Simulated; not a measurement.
**TaSiAs: one candidate structure**

Aim: relax TaSiAs from this start, structure reported for this formula (P4/nmm, No. 129), and see where it ends.

Computed with an electronic-structure code (DFT PBEsol, scalar-relativistic, plane waves, PAW, unless a step's input says otherwise).

### 1 The structure to begin with

It takes space group P4/nmm (No. 129, tetragonal). The conventional cell has a = 3.499 Å, b = 3.499 Å, c = 7.857 Å, α = 90.00°, β = 90.00°, γ = 90.00°. Ta (site symmetry 4mm) is surrounded by 4 Si at 2.67 Å and 5 As at 2.69 to 2.77 Å. Si (site symmetry -4m2) is surrounded by 4 Si at 2.47 Å and 4 Ta at 2.67 Å. As (site symmetry 4mm) has 5 Ta at 2.69 to 2.77 Å in its first shell of neighbours.

Coordinates:

```cif
data_structure
_symmetry_space_group_name_H-M 'P4/nmm:1'
_symmetry_Int_Tables_number 129
_cell_length_a 3.4990
_cell_length_b 3.4990
_cell_length_c 7.8570
_cell_angle_alpha 90.000
_cell_angle_beta 90.000
_cell_angle_gamma 90.000
_cell_volume 96.19
loop_
_atom_site_label
_atom_site_type_symbol
_atom_site_symmetry_multiplicity
_atom_site_Wyckoff_symbol
_atom_site_fract_x
_atom_site_fract_y
_atom_site_fract_z
_atom_site_occupancy
Ta1 Ta 2 c 0.50000 0.00000 0.25600 1
Si1 Si 2 a 0.00000 0.00000 0.00000 1
As1 As 2 c 0.50000 0.00000 0.60900 1
```

### 2 A first look at the start

File input.yaml:

```yaml
crystal:
  lattice:
    - [3.499, 0.0, 0.0]
    - [0.0, 3.499, 0.0]
    - [0.0, 0.0, 7.857]
  atoms:
    - { symbol: Ta, position: [0.5, 0.0, 0.256] }
    - { symbol: Ta, position: [0.0, 0.5, 0.744] }
    - { symbol: Si, position: [0.0, 0.0, 0.0] }
    - { symbol: Si, position: [0.5, 0.5, 0.0] }
    - { symbol: As, position: [0.5, 0.0, 0.609] }
    - { symbol: As, position: [0.0, 0.5, 0.391] }
basis:
  ecutwfc: 420
kpoints:
  mp_grid: { grid: [6, 6, 2] }
hamiltonian:
  xc: pbesol
scf:
  occupations: { method: gaussian, width: 0.1 }
  lower_state_search: "off"
output:
  forces: true
  stress: true
  eigenvalues: true
```

Started as:

```
$ dft run input.yaml --threads 1 --pin off --max-ram 2560MiB --backend cpu --events-out ev --progress --plain --runs-dir out
```

Standard output, shortened:

```text
[...]
SCF converged after 7 iterations
Free energy (F): -30485.586735 eV
[...]
E sigma→0 (E₀):  -30485.582748 eV
Entropy (-TS):   -0.007974 eV (-1.329 meV/atom)
Fermi energy:    15.568849 eV
[...]
--- Forces (eV/Å), atoms counted from 1 ---
  atom   1  Ta     0.00000000     0.00000000    -0.11890402
  atom   2  Ta     0.00000000     0.00000000     0.11890402
  atom   3  Si     0.00000000     0.00000000     0.00000000
  atom   4  Si     0.00000000     0.00000000    -0.00000000
  atom   5  As     0.00000000     0.00000000     0.25303921
  atom   6  As     0.00000000     0.00000000    -0.25303921
[...]
--- Stress (GPa, compression-positive) ---
       -2.548180       0.000000       0.000000
        0.000000      -2.548180       0.000000
        0.000000       0.000000      -2.717453
  P = ⅓ Tr σ = -2.6046 GPa (-26.046 kbar)
--- Band table (eV; the first three rows and the last of 20) ---
[...]
```

It took 4.7 s on 1 thread of Intel Xeon Platinum 8259CL at 2.50GHz (Skylake/Cascade Lake), shared host; peak memory 0.45 GiB.

The probe gives pressure -2.6 GPa, largest force 0.25 eV/Å, gap on this mesh none (metal). The gap decides the next run's mesh: 10×10×6 points.

(Part 1 of 2 ends here.)
